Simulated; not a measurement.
# HfMoN3: a trial structure relaxed, part 2 of 3

Where does this trial cell of HfMoN3 go when cell and atoms are let free?

DFT PBE, scalar-relativistic, plane waves, PAW. The steps go on from the part before.

### 4 Final relaxation

The end of the coarse run is made exact in the group found at a tolerance of 0.06 Å and reduced to its primitive cell. The moments had died out, so spin is switched off.

Contents of input.yaml:

```yaml
crystal:
  lattice:
    - [2.7279549803, 1.5749855422, 2.4984358973]
    - [-2.7279549803, 1.5749855422, 2.4984358973]
    - [0.0, -3.1499710845, 2.4984358973]
  atoms:
    - { symbol: Hf, position: [0.0760019424, 0.0760019424, 0.0760019424] }
    - { symbol: Mo, position: [0.4569456076, 0.4569456076, 0.4569456076] }
    - { symbol: "N", position: [0.9439747249, 0.4303888676, 0.4303888676] }
    - { symbol: "N", position: [0.4303888676, 0.9439747249, 0.4303888676] }
    - { symbol: "N", position: [0.4303888676, 0.4303888676, 0.9439747249] }
basis:
  ecutwfc: 420
kpoints:
  mp_grid: { grid: [12, 12, 12] }
hamiltonian:
  xc: pbe
scf:
  occupations: { method: gaussian, width: 0.1 }
output:
  forces: true
  stress: true
  eigenvalues: true
  write_density: true
  write_potential: true
  elf: true
  volumetric_format: npy
relax:
  adjacent_minimum: "off"
  f_tol: 0.01
  max_steps: 80
  cell: { stress_tol: 0.05 }
```

Started as:

```
$ dft run input.yaml --threads 1 --pin off --max-ram 2560MiB --backend cpu --events-out ev --progress --plain --runs-dir out
```

The program printed:

```text
Warning: RAYON_NUM_THREADS=1 ignored (pool sized by the plan → 1); use --threads N
Engine: dft, x86_64-unknown-linux-gnu
Pseudopotentials: kind: paw
Pseudopotential: Hf, paw, valence charge 26, recommended cutoff 420 eV (normal), Hf.paw
Pseudopotential: Mo, paw, valence charge 14, recommended cutoff 420 eV (normal), Mo.paw
Pseudopotential: N, paw, valence charge 5, recommended cutoff 420 eV (normal), N.paw
Functional definition: PBE
  parameter kappa = 0.804
  parameter beta = 0.06672455060314922
  exchange = pbe_x(kappa = kappa, mu = beta*pi^2/3)
  correlation = pbe_c(beta = beta)
Crystal: 5 atoms, lattice volume = 64.407 Å³
Basis set: ecut = 420 eV, 1263 PW (Γ), exchange–correlation on 54×54×54 points (8 copies of the dense FFT grid, shifted against one another)
Bands: 33, of which v1, the nominal top of the filled ones, is band 28 counted from 1 (27 counted from 0)
Symmetry: 6 space group operations
Space group: R3m (ITA 160), of the structure as read, at distance tolerance 4.0e-5 Å
k-points: 189 of 1728 (time reversal used)
Non-local potential: Hf, projectors of the file, l = 0: 3, l = 1: 2, l = 2: 2, l = 3: 3
Non-local potential: Mo, projectors of the file, l = 0: 3, l = 1: 2, l = 2: 2, l = 3: 1
Non-local potential: N, projectors of the file, l = 0: 2, l = 1: 2, l = 2: 1
PAW form: soft (Blöchl's): semilocal exchange-correlation on the pseudo side does not see the compensation charge
PAW one-centre angular grid: Hf, 590 points (default); XC on 64 Gauss nodes
PAW one-centre angular grid: Mo, 590 points (default); XC on 64 Gauss nodes
PAW one-centre angular grid: N, 110 points (default); XC on 64 Gauss nodes
Initial density: superposition of atomic densities (neutral atoms: chi_scale 0, normalization atom), corrected by the library's trained network
Initial wavefunctions: pseudopotential atomic-orbital guess
Functional: x = pbe(κ = 0.804, μ = 0.2195149727645171), c = pbe(β = 0.06672455060314922)
SCF iter   1: F=—  HF=-21831.246363 eV  |F-HF|=—  |Δ(HF+E_count)|=         —  Δρ=7.83e-3  dr2=2.48e-2  ethr=1.77e-3  ⟨swp⟩=5.0  Hψ=22067  notcnv=0
preconditioner: auto → LDOS  [metal: Δε(μ)=0.001 eV  Ē_g=13.957 eV  σ=0.100 eV  W_gap=0.01  n_scr=20 (ndim 8)  ℏωp=31.0 eV  f_vac=0.052  D(μ)=1.58/eV (n_scr^D=6)  β→1.0]
SCF iter   2: F=—  HF=-21831.245581 eV  |F-HF|=—  |Δ(HF+E_count)|=   7.82e-4  Δρ=3.16e-3  dr2=6.72e-3  ethr=4.50e-5  ⟨swp⟩=2.0  Hψ=12647  notcnv=0  defer=176
SCF iter   3: F=—  HF=-21831.243475 eV  |F-HF|=—  |Δ(HF+E_count)|=   2.11e-3  Δρ=9.67e-4  dr2=5.90e-4  ethr=1.22e-5  ⟨swp⟩=2.0  Hψ=11269  notcnv=0  defer=176
SCF iter   4: F=—  HF=-21831.243152 eV  |F-HF|=—  |Δ(HF+E_count)|=   3.23e-4  Δρ=2.53e-4  dr2=3.46e-5  ethr=1.07e-6  ⟨swp⟩=2.0  Hψ=11227  notcnv=0  defer=176
SCF iter   5: F=—  HF=-21831.243094 eV  |F-HF|=—  |Δ(HF+E_count)|=   5.80e-5  Δρ=5.87e-5  dr2=1.29e-6  ethr=6.29e-8  ⟨swp⟩=2.0  Hψ=11267  notcnv=0  defer=176
SCF iter   6: F=—  HF=-21831.243095 eV  |F-HF|=—  |Δ(HF+E_count)|=   1.06e-6  Δρ=1.67e-5  dr2=1.38e-7  ethr=2.34e-9  ⟨swp⟩=2.0  Hψ=9472  notcnv=0  defer=176
SCF iter   7: F=-21831.243095 eV  HF=-21831.243095 eV  |F-HF|=4.07e-9  |Δ(HF+E_count)|=   1.14e-7  Δρ=3.56e-6  dr2=5.75e-9  ethr=1.82e-10  ⟨swp⟩=11.2  Hψ=40129  notcnv=0
SCF 1 converged in 7 iterations: F = -21831.243095 eV  dr2 = 5.75e-9
relax step   1: F+E_penalty+E_count = -21831.24309480 eV  Δ(F+E_penalty+E_count) = +0.000e0 eV  max|allowed force component| = 1.243e-1 eV/Å  Δτ_max = 0.0000 Å  P = -0.196 GPa  Ω = 64.407 Å³  (7 SCF iters, dr2 threshold 1.00e-7 eV, accepted)
Crystal: 5 atoms, lattice volume = 64.284 Å³
Basis set: ecut = 420 eV, 1251 PW (Γ), exchange–correlation on 54×54×54 points (8 copies of the dense FFT grid, shifted against one another)
Initial density: handed on by an earlier stage of this run
Initial wavefunctions: those handed on with the density
iter 1 solved again at ethr=3.48e-7 eV; its pass at ethr=3.10e-3 eV (dr2=1.91e-4 eV) is discarded
SCF iter   1: F=—  HF=-21831.244169 eV  |F-HF|=—  |Δ(HF+E_count)|=         —  Δρ=5.94e-4  dr2=1.76e-4  ethr=3.48e-7  ⟨swp⟩=2.1  Hψ=30568  notcnv=0
preconditioner: auto → LDOS  [metal: Δε(μ)=0.004 eV  Ē_g=10.923 eV  σ=0.100 eV  W_gap=0.02  n_scr=20 (ndim 8)  ℏωp=28.9 eV  f_vac=0.054  D(μ)=1.58/eV (n_scr^D=6)  β→1.0]
SCF iter   2: F=—  HF=-21831.244097 eV  |F-HF|=—  |Δ(HF+E_count)|=   7.23e-5  Δρ=3.24e-4  dr2=7.44e-5  ethr=3.21e-7  ⟨swp⟩=2.0  Hψ=11075  notcnv=0
SCF iter   3: F=—  HF=-21831.244079 eV  |F-HF|=—  |Δ(HF+E_count)|=   1.76e-5  Δρ=6.84e-5  dr2=3.49e-6  ethr=1.35e-7  ⟨swp⟩=2.0  Hψ=9958  notcnv=0
SCF iter   4: F=-21831.244079 eV  HF=-21831.244079 eV  |F-HF|=2.25e-7  |Δ(HF+E_count)|=   6.36e-7  Δρ=1.48e-5  dr2=1.42e-7  ethr=9.09e-10  ⟨swp⟩=10.0  Hψ=54242  notcnv=0
SCF 2 converged in 4 iterations: F = -21831.244079 eV  dr2 = 1.42e-7
relax step   2: F+E_penalty+E_count = -21831.24407856 eV  Δ(F+E_penalty+E_count) = -9.838e-4 eV  max|allowed force component| = 1.242e-1 eV/Å  Δτ_max = 0.0028 Å  P = +0.071 GPa  Ω = 64.284 Å³  energy of the carried Pulay correction = +3.562e-4 eV  (4 SCF iters, dr2 threshold 5.00e-7 eV, accepted)
Crystal: 5 atoms, lattice volume = 64.064 Å³
iter 1 solved again at ethr=1.54e-6 eV; its pass at ethr=3.10e-3 eV (dr2=8.47e-4 eV) is discarded
SCF iter   1: F=—  HF=-21831.246136 eV  |F-HF|=—  |Δ(HF+E_count)|=         —  Δρ=1.41e-3  dr2=8.32e-4  ethr=1.54e-6  ⟨swp⟩=2.1  Hψ=30727  notcnv=0
preconditioner: auto → LDOS  [metal: Δε(μ)=0.008 eV  Ē_g=14.001 eV  σ=0.100 eV  W_gap=0.05  n_scr=20 (ndim 8)  ℏωp=31.1 eV  f_vac=0.053  D(μ)=1.38/eV (n_scr^D=6)  β→1.0]
SCF iter   2: F=—  HF=-21831.246099 eV  |F-HF|=—  |Δ(HF+E_count)|=   3.75e-5  Δρ=6.99e-4  dr2=4.19e-4  ethr=1.51e-6  ⟨swp⟩=2.0  Hψ=11077  notcnv=0
SCF iter   3: F=—  HF=-21831.245889 eV  |F-HF|=—  |Δ(HF+E_count)|=   2.10e-4  Δρ=1.86e-4  dr2=2.66e-5  ethr=7.62e-7  ⟨swp⟩=2.0  Hψ=11030  notcnv=0
SCF iter   4: F=—  HF=-21831.245880 eV  |F-HF|=—  |Δ(HF+E_count)|=   8.87e-6  Δρ=3.80e-5  dr2=8.29e-7  ethr=4.83e-8  ⟨swp⟩=2.0  Hψ=10484  notcnv=0
SCF iter   5: F=-21831.245880 eV  HF=-21831.245880 eV  |F-HF|=7.93e-8  |Δ(HF+E_count)|=   2.34e-7  Δρ=1.13e-5  dr2=6.60e-8  ethr=9.09e-10  ⟨swp⟩=10.0  Hψ=53409  notcnv=0
SCF 3 converged in 5 iterations: F = -21831.245880 eV  dr2 = 6.60e-8
relax step   3: F+E_penalty+E_count = -21831.24587982 eV  Δ(F+E_penalty+E_count) = -1.801e-3 eV  max|allowed force component| = 8.117e-2 eV/Å  Δτ_max = 0.0080 Å  P = +0.213 GPa  Ω = 64.064 Å³  energy of the carried Pulay correction = +9.902e-4 eV  (5 SCF iters, dr2 threshold 5.00e-7 eV, accepted)
Crystal: 5 atoms, lattice volume = 64.024 Å³
iter 1 solved again at ethr=2.49e-7 eV; its pass at ethr=3.10e-3 eV (dr2=1.37e-4 eV) is discarded
SCF iter   1: F=—  HF=-21831.246445 eV  |F-HF|=—  |Δ(HF+E_count)|=         —  Δρ=6.43e-4  dr2=1.35e-4  ethr=2.49e-7  ⟨swp⟩=2.1  Hψ=30735  notcnv=0
preconditioner: auto → LDOS  [metal: Δε(μ)=0.007 eV  Ē_g=14.005 eV  σ=0.100 eV  W_gap=0.04  n_scr=20 (ndim 8)  ℏωp=31.1 eV  f_vac=0.053  D(μ)=1.28/eV (n_scr^D=6)  β→1.0]
SCF iter   2: F=—  HF=-21831.246361 eV  |F-HF|=—  |Δ(HF+E_count)|=   8.39e-5  Δρ=2.05e-4  dr2=1.79e-5  ethr=2.46e-7  ⟨swp⟩=2.0  Hψ=11265  notcnv=0
SCF iter   3: F=—  HF=-21831.246354 eV  |F-HF|=—  |Δ(HF+E_count)|=   6.39e-6  Δρ=5.04e-5  dr2=1.91e-6  ethr=3.26e-8  ⟨swp⟩=2.0  Hψ=11266  notcnv=0
SCF iter   4: F=-21831.246353 eV  HF=-21831.246354 eV  |F-HF|=4.52e-7  |Δ(HF+E_count)|=   7.10e-7  Δρ=1.86e-5  dr2=2.47e-7  ethr=7.49e-10  ⟨swp⟩=10.1  Hψ=55169  notcnv=0
SCF 4 converged in 4 iterations: F = -21831.246353 eV  dr2 = 2.47e-7
relax step   4: F+E_penalty+E_count = -21831.24635316 eV  Δ(F+E_penalty+E_count) = -4.733e-4 eV  max|allowed force component| = 7.541e-3 eV/Å  Δτ_max = 0.0055 Å  P = +0.170 GPa  Ω = 64.024 Å³  energy of the carried Pulay correction = +1.107e-3 eV  (4 SCF iters, dr2 threshold 4.12e-7 eV, accepted)
Crystal: 5 atoms, lattice volume = 64.113 Å³
iter 1 solved again at ethr=1.63e-7 eV; its pass at ethr=3.10e-3 eV (dr2=8.95e-5 eV) is discarded
SCF iter   1: F=—  HF=-21831.246215 eV  |F-HF|=—  |Δ(HF+E_count)|=         —  Δρ=3.57e-4  dr2=8.01e-5  ethr=1.63e-7  ⟨swp⟩=2.2  Hψ=30531  notcnv=0
preconditioner: auto → LDOS  [metal: Δε(μ)=0.007 eV  Ē_g=13.999 eV  σ=0.100 eV  W_gap=0.04  n_scr=20 (ndim 8)  ℏωp=31.1 eV  f_vac=0.053  D(μ)=1.31/eV (n_scr^D=6)  β→1.0]
SCF iter   2: F=—  HF=-21831.246136 eV  |F-HF|=—  |Δ(HF+E_count)|=   7.81e-5  Δρ=2.72e-4  dr2=4.90e-5  ethr=1.46e-7  ⟨swp⟩=2.0  Hψ=10133  notcnv=0
SCF iter   3: F=—  HF=-21831.246126 eV  |F-HF|=—  |Δ(HF+E_count)|=   1.04e-5  Δρ=4.48e-5  dr2=1.45e-6  ethr=8.91e-8  ⟨swp⟩=2.0  Hψ=9934  notcnv=0
SCF iter   4: F=-21831.246126 eV  HF=-21831.246126 eV  |F-HF|=1.01e-7  |Δ(HF+E_count)|=   2.67e-7  Δρ=9.68e-6  dr2=5.95e-8  ethr=2.39e-10  ⟨swp⟩=6.8  Hψ=43149  notcnv=0
SCF 5 converged in 4 iterations: F = -21831.246126 eV  dr2 = 5.95e-8
relax step   5: F+E_penalty+E_count = -21831.24612569 eV  Δ(F+E_penalty+E_count) = +2.275e-4 eV  max|allowed force component| = 3.985e-3 eV/Å  Δτ_max = 0.0010 Å  P = -0.070 GPa  Ω = 64.113 Å³  energy of the carried Pulay correction = +8.478e-4 eV  (4 SCF iters, dr2 threshold 1.32e-7 eV, accepted)
Crystal: 5 atoms, lattice volume = 64.086 Å³
iter 1 solved again at ethr=1.47e-8 eV; its pass at ethr=3.10e-3 eV (dr2=8.07e-6 eV) is discarded
SCF iter   1: F=—  HF=-21831.246287 eV  |F-HF|=—  |Δ(HF+E_count)|=         —  Δρ=1.01e-4  dr2=7.06e-6  ethr=1.47e-8  ⟨swp⟩=2.0  Hψ=30697  notcnv=0
preconditioner: auto → LDOS  [metal: Δε(μ)=0.002 eV  Ē_g=14.000 eV  σ=0.100 eV  W_gap=0.01  n_scr=20 (ndim 8)  ℏωp=31.1 eV  f_vac=0.053  D(μ)=1.30/eV (n_scr^D=6)  β→1.0]
SCF iter   2: F=—  HF=-21831.246212 eV  |F-HF|=—  |Δ(HF+E_count)|=   7.53e-5  Δρ=7.86e-5  dr2=4.14e-6  ethr=1.28e-8  ⟨swp⟩=2.0  Hψ=11077  notcnv=0
SCF iter   3: F=—  HF=-21831.246211 eV  |F-HF|=—  |Δ(HF+E_count)|=   8.29e-7  Δρ=1.45e-5  dr2=1.41e-7  ethr=7.53e-9  ⟨swp⟩=2.0  Hψ=9934  notcnv=0
SCF iter   4: F=-21831.246211 eV  HF=-21831.246211 eV  |F-HF|=5.53e-9  |Δ(HF+E_count)|=   3.15e-8  Δρ=2.80e-6  dr2=3.79e-9  ethr=2.81e-11  ⟨swp⟩=6.0  Hψ=40241  notcnv=0
SCF 6 converged in 4 iterations: F = -21831.246211 eV  dr2 = 3.79e-9
relax step   6: F+E_penalty+E_count = -21831.24621078 eV  Δ(F+E_penalty+E_count) = -8.510e-5 eV  max|allowed force component| = 7.780e-4 eV/Å  Δτ_max = 0.0003 Å  P = +0.006 GPa  Ω = 64.086 Å³  energy of the carried Pulay correction = +9.267e-4 eV  (4 SCF iters, dr2 threshold 1.55e-8 eV, accepted)
Initial wavefunctions: pseudopotential atomic-orbital guess (no wavefunctions were taken with the density)
iter 1 solved again at ethr=9.41e-8 eV; its pass at ethr=3.10e-3 eV (dr2=5.18e-5 eV) is discarded
SCF iter   1: F=—  HF=-21831.245402 eV  |F-HF|=—  |Δ(HF+E_count)|=         —  Δρ=2.86e-5  dr2=7.40e-8  ethr=9.41e-8  ⟨swp⟩=3.9  Hψ=40059  notcnv=0
preconditioner: auto → LDOS  [metal: Δε(μ)=0.007 eV  Ē_g=14.001 eV  σ=0.100 eV  W_gap=0.04  n_scr=20 (ndim 8)  ℏωp=31.1 eV  f_vac=0.053  D(μ)=1.30/eV (n_scr^D=6)  β→1.0]
SCF iter   2: F=—  HF=-21831.245328 eV  |F-HF|=—  |Δ(HF+E_count)|=   7.43e-5  Δρ=1.37e-5  dr2=8.13e-8  ethr=1.35e-10  ⟨swp⟩=3.4  Hψ=14877  notcnv=0
SCF iter   3: F=—  HF=-21831.245328 eV  |F-HF|=—  |Δ(HF+E_count)|=   4.02e-8  Δρ=5.56e-6  dr2=1.52e-8  ethr=1.35e-10  ⟨swp⟩=2.0  Hψ=11459  notcnv=0
SCF iter   4: F=—  HF=-21831.245328 eV  |F-HF|=—  |Δ(HF+E_count)|=   8.03e-9  Δρ=1.39e-6  dr2=4.66e-10  ethr=2.76e-11  ⟨swp⟩=2.0  Hψ=11388  notcnv=0
SCF iter   5: F=—  HF=-21831.245328 eV  |F-HF|=—  |Δ(HF+E_count)|=  1.82e-10  Δρ=4.48e-7  dr2=1.28e-10  ethr=1.00e-12  ⟨swp⟩=2.0  Hψ=10509  notcnv=0
SCF iter   6: F=-21831.245328 eV  HF=-21831.245328 eV  |F-HF|=7.28e-12  |Δ(HF+E_count)|=  6.18e-11  Δρ=6.69e-8  dr2=2.14e-12  ethr=1.00e-12  ⟨swp⟩=6.0  Hψ=30818  notcnv=0
SCF 7 converged in 6 iterations: F = -21831.245328 eV  dr2 = 2.14e-12
relax step   7: F+E_penalty+E_count = -21831.24532795 eV  Δ(F+E_penalty+E_count) = +8.828e-4 eV  max|allowed force component| = 8.206e-4 eV/Å  Δτ_max = 0.0000 Å  P = -0.013 GPa  Ω = 64.086 Å³  stress off target by 1.39e-2 GPa  SCF on the basis re-selected at this cell (its energy is not comparable with the rows above)  (6 SCF iters)
basis re-selected at this cell: Δ(F+E_penalty+E_count) = +8.828e-4 eV, ΔP = -0.020 GPa vs the last step (what re-selecting the basis moved, of the pressure what is left beyond the Pulay correction that the steps carried, after the strain that the cell walked since its last selection, with what the two solves' SCF thresholds leave and, on support functions, any second-order correction that the steps lacked; it is no measure of the basis error at this ecutwfc). This SCF's stress stands 1.39e-2 GPa from its target on what of the cell is left free (relax.cell.stress_tol is 5.00e-2 GPa) and its largest allowed force component is 8.21e-4 eV/Å (relax.f_tol is 1.00e-2 eV/Å): within both
SCF converged after 6 iterations
Free energy (F): -21831.245328 eV
Harris-Foulkes:  -21831.245328 eV  (|F-HF|=7.28e-12)
Internal energy: -21831.238843 eV  (E = F + TS)
E sigma→0 (E₀):  -21831.242086 eV
Entropy (-TS):   -0.006485 eV (-1.297 meV/atom)
Fermi energy:    15.175555 eV
--- Per-component energies (eV) ---
  E_band       = -171.806976
  E_kinetic    = 1250.099886
  E_local      = -7678.601264  (includes V_loc(G=0)·N_el)
  E_nonlocal   = -966.875717
  E_hartree    = 3358.818805
  E_xc         = -662.199246
  E_vxc        = -722.284020  (∫ρ·V_xc dr)
  E_paw        = -10507.048792  (= ΣΔE_a)
  E_vpaw       = 1228.216224  (= ΣTr[D̂ρ^β])
  E_aug_tail   = 0.000325  (compensation charges beyond the density's cutoff)
  E_ewald      = -6625.432840
  E_smearing   = -0.006485  (= −TS)
  E_closure    = -0.000000  (closes the sum)
  Σ components = -21831.245328   (vs F -21831.245328, Δ=0.00e0)
--- Forces (eV/Å), atoms counted from 1 ---
  atom   1  Hf    -0.00000000     0.00000000    -0.00071298
  atom   2  Mo     0.00000000    -0.00000000     0.00081924
  atom   3  N     -0.00059165    -0.00034159    -0.00003772
  atom   4  N      0.00059165    -0.00034159    -0.00003772
  atom   5  N     -0.00000000     0.00068318    -0.00003772
  max |Σ_I F_I| component: 6.91e-6 eV/Å
--- Stress (GPa, compression-positive) ---
       -0.013887       0.000000      -0.000000
        0.000000      -0.013887      -0.000000
       -0.000000      -0.000000      -0.012083
  P = ⅓ Tr σ = -0.0133 GPa (-0.133 kbar)
--- Band table (eV; the first three rows and the last of 189) ---
  k-point 0: bands = ["-48.0362", "-47.0237", "-21.1764", "-21.1721", "-21.1721", "-16.7204", "-16.7086", "-16.7086", "-0.7601", "0.6254", "0.6254", "1.9939", "1.9997", "2.0341", "2.0341", "2.0361", "2.1264", "2.1264", "10.3160", "10.3160", "10.5844", "11.2933", "11.2933", "12.4213", "13.5262", "13.5262", "13.8363", "14.6733", "14.6733", "15.0326", "16.9675", "17.6382", "17.6382"]
  k-point 1: bands = ["-48.0361", "-47.0237", "-21.1780", "-21.1731", "-21.1719", "-16.7219", "-16.7100", "-16.7082", "-0.7141", "0.6219", "0.6561", "1.9941", "1.9997", "2.0338", "2.0341", "2.0362", "2.1256", "2.1274", "10.2534", "10.2790", "10.5303", "11.1944", "11.2925", "12.4246", "13.2904", "13.5447", "13.8911", "14.4600", "14.9307", "14.9983", "17.0991", "17.5892", "17.6765"]
  k-point 2: bands = ["-48.0359", "-47.0237", "-21.1844", "-21.1734", "-21.1714", "-16.7282", "-16.7115", "-16.7071", "-0.5868", "0.6124", "0.7444", "1.9946", "1.9997", "2.0331", "2.0341", "2.0366", "2.1232", "2.1305", "9.9740", "10.1853", "10.4903", "10.9749", "11.2860", "12.4227", "12.9424", "13.1644", "13.8882", "14.3793", "15.0676", "15.4906", "17.3156", "17.6043", "17.8048"]
  k-point 188: bands = ["-48.0329", "-47.0233", "-21.2232", "-21.2041", "-21.2041", "-16.7557", "-16.7329", "-16.7329", "1.3487", "1.4562", "1.4562", "1.9969", "2.0006", "2.0284", "2.0284", "2.1043", "2.1669", "2.1669", "8.5274", "8.6331", "8.6686", "8.6686", "9.0122", "9.0122", "13.3424", "13.3424", "14.9909", "16.5855", "16.6893", "16.6893", "17.3598", "18.6252", "18.6252"]
--- Relaxed structure (6 steps of the walk, 6 accepted, 1 SCFs on fresh bases) ---
  F+E_penalty+E_count = -21831.24532795 eV   max|allowed force component| = 8.206e-4 eV/Å   (the final SCF, on the basis selected at the relaxed cell)
  cell:  # Å, volume = 64.0863 Å³
    - [2.721526047757866, 1.5712737962629202, 2.497751932866439]
    - [-2.721526047757866, 1.5712737962629202, 2.497751932866439]
    - [2.60922178109672e-34, -3.142547592575827, 2.497751932834994]
  atoms:
    - { symbol: Hf, position: [0.07516556053273865, 0.07516556053273865, 0.07516556053273864] }
    - { symbol: Mo, position: [0.45485872090892804, 0.45485872090892804, 0.45485872090892804] }
    - { symbol: N, position: [0.9443177022743973, 0.43167901319196833, 0.4316790131919682] }
    - { symbol: N, position: [0.43167901319196833, 0.9443177022743973, 0.4316790131919682] }
    - { symbol: N, position: [0.43167901319196805, 0.43167901319196805, 0.9443177022743972] }
```

Wall time 7.9 min (1 thread of Intel Xeon at 2.50GHz (Skylake/Cascade Lake), shared host); peak memory 0.62 GiB.

Step by step:

```
step  energy from step 1 (eV/cell)  largest force component (eV/Å)  pressure (GPa)  volume (Å³)
   1                        0.0000                          0.1243           -0.20        64.41
   2                       -0.0010                          0.1242            0.07        64.28
   3                       -0.0028                          0.0812            0.21        64.06
   4                       -0.0033                          0.0075            0.17        64.02
   5                       -0.0030                          0.0040           -0.07        64.11
   6                       -0.0031                          0.0008            0.01        64.09
   7                       -0.0022                          0.0008           -0.01        64.09
```

Step 1 is the start. Step 7 repeats the geometry before it on a plane-wave basis chosen anew for that cell, so its energy need not be comparable with the rows above.

Lengths and angles in the start's conventional setting:

|  | before | after | change |
| --- | --- | --- | --- |
| a (Å) | 5.456 | 5.443 | -0.2 % |
| b (Å) | 5.456 | 5.443 | -0.2 % |
| c (Å) | 7.495 | 7.493 | 0.0 % |
| volume (Å³/atom) | 12.88 | 12.82 | -0.5 % |
| shortest distance (Å) | 1.947 | 1.955 | +0.4 % |
| space group (0.01 Å) | R3m | R3m | same |

Forces and stress were held to the start's 6 operations: a distortion of lower symmetry was not tested.

Axes a, b and c in the maps are those of this run's conventional cell (a, b, c = 5.443, 5.443, 7.493 Å).

Density in a lattice plane of the grid's cell (edges 5.44 and 7.49 Å, at 0.000 of the third edge), which holds Hf and Mo and N.

Ten even steps from '0' (0.02 e/Å³) to '9' (30.63 e/Å³):
```
000000001110000000
000000000100000000
000000000000000000
000000000000000000
000000000000000000
000000000000000000
000000000000000000
000000000000000000
000000000000000000
210000000000000001
221000000000000012
110000000000000001
000000000000000000
000000000000000000
000000000000000000
000000000000000000
210000000000000001
962000000000000026
962000000000000026
220000000000000002
```
Columns run along the first of these edges and rows up along the second, over one cell in 18 and 20 even steps from the bottom left corner. Atoms in the plane (fractional): Hf at (1.00, 0.08), Mo at (0.00, 0.45), N at (0.50, 0.94).

ELF in the same plane.

Ten even steps from ' ' (0.01) to '@' (0.85):
```
++==::  ..==%%@@++  ++@@%%==..  ::==
        ..==##@@##==##@@##==..      
        ..::++%%@@@@@@%%++::..      
          ..::==******==::..        
      ........::::::::::........    
    ..==++**==--......--==**++==..  
  ..--**%%%%##++::..::++##%%%%**--..
....--##@@@@%%**::..::**%%@@@@##--..
##**----##%%##++::..::++##%%##----**
##%%##::--====--..  ..--====--::##%%
::**%%--........      ........--%%**
%%%%##::::--::..      ..::--::::##%%
**==::--**##**--..  ..--**##**--::==
..::--**%%%%%%++::  ::++%%%%%%**--::
..::==##%%%%%%**::..::**%%%%%%##==::
::::::==####**==::..::==**####==::::
@@%%++::--==--..........--==--::++%%
@@@@@@--........::--::........--@@@@
@@@@@@==  ..--**%%@@%%**--..  ==@@@@
@@@@##::  ::##@@@@@@@@@@##::  ::##@@
```
Columns run along the first of these edges and rows up along the second, over one cell in 18 and 20 even steps from the bottom left corner. Atoms in the plane (fractional): Hf at (1.00, 0.08), Mo at (0.00, 0.45), N at (0.50, 0.94).

Both are smooth fields of the valence electrons: close to the nuclei they are not physical.

Outside the cores ELF peaks at 0.85 in the shell around N, 0.7 Å from N; 0.85 beside N, off the lines to its neighbours, 0.7 Å from N.

[end of part 2 of 3]
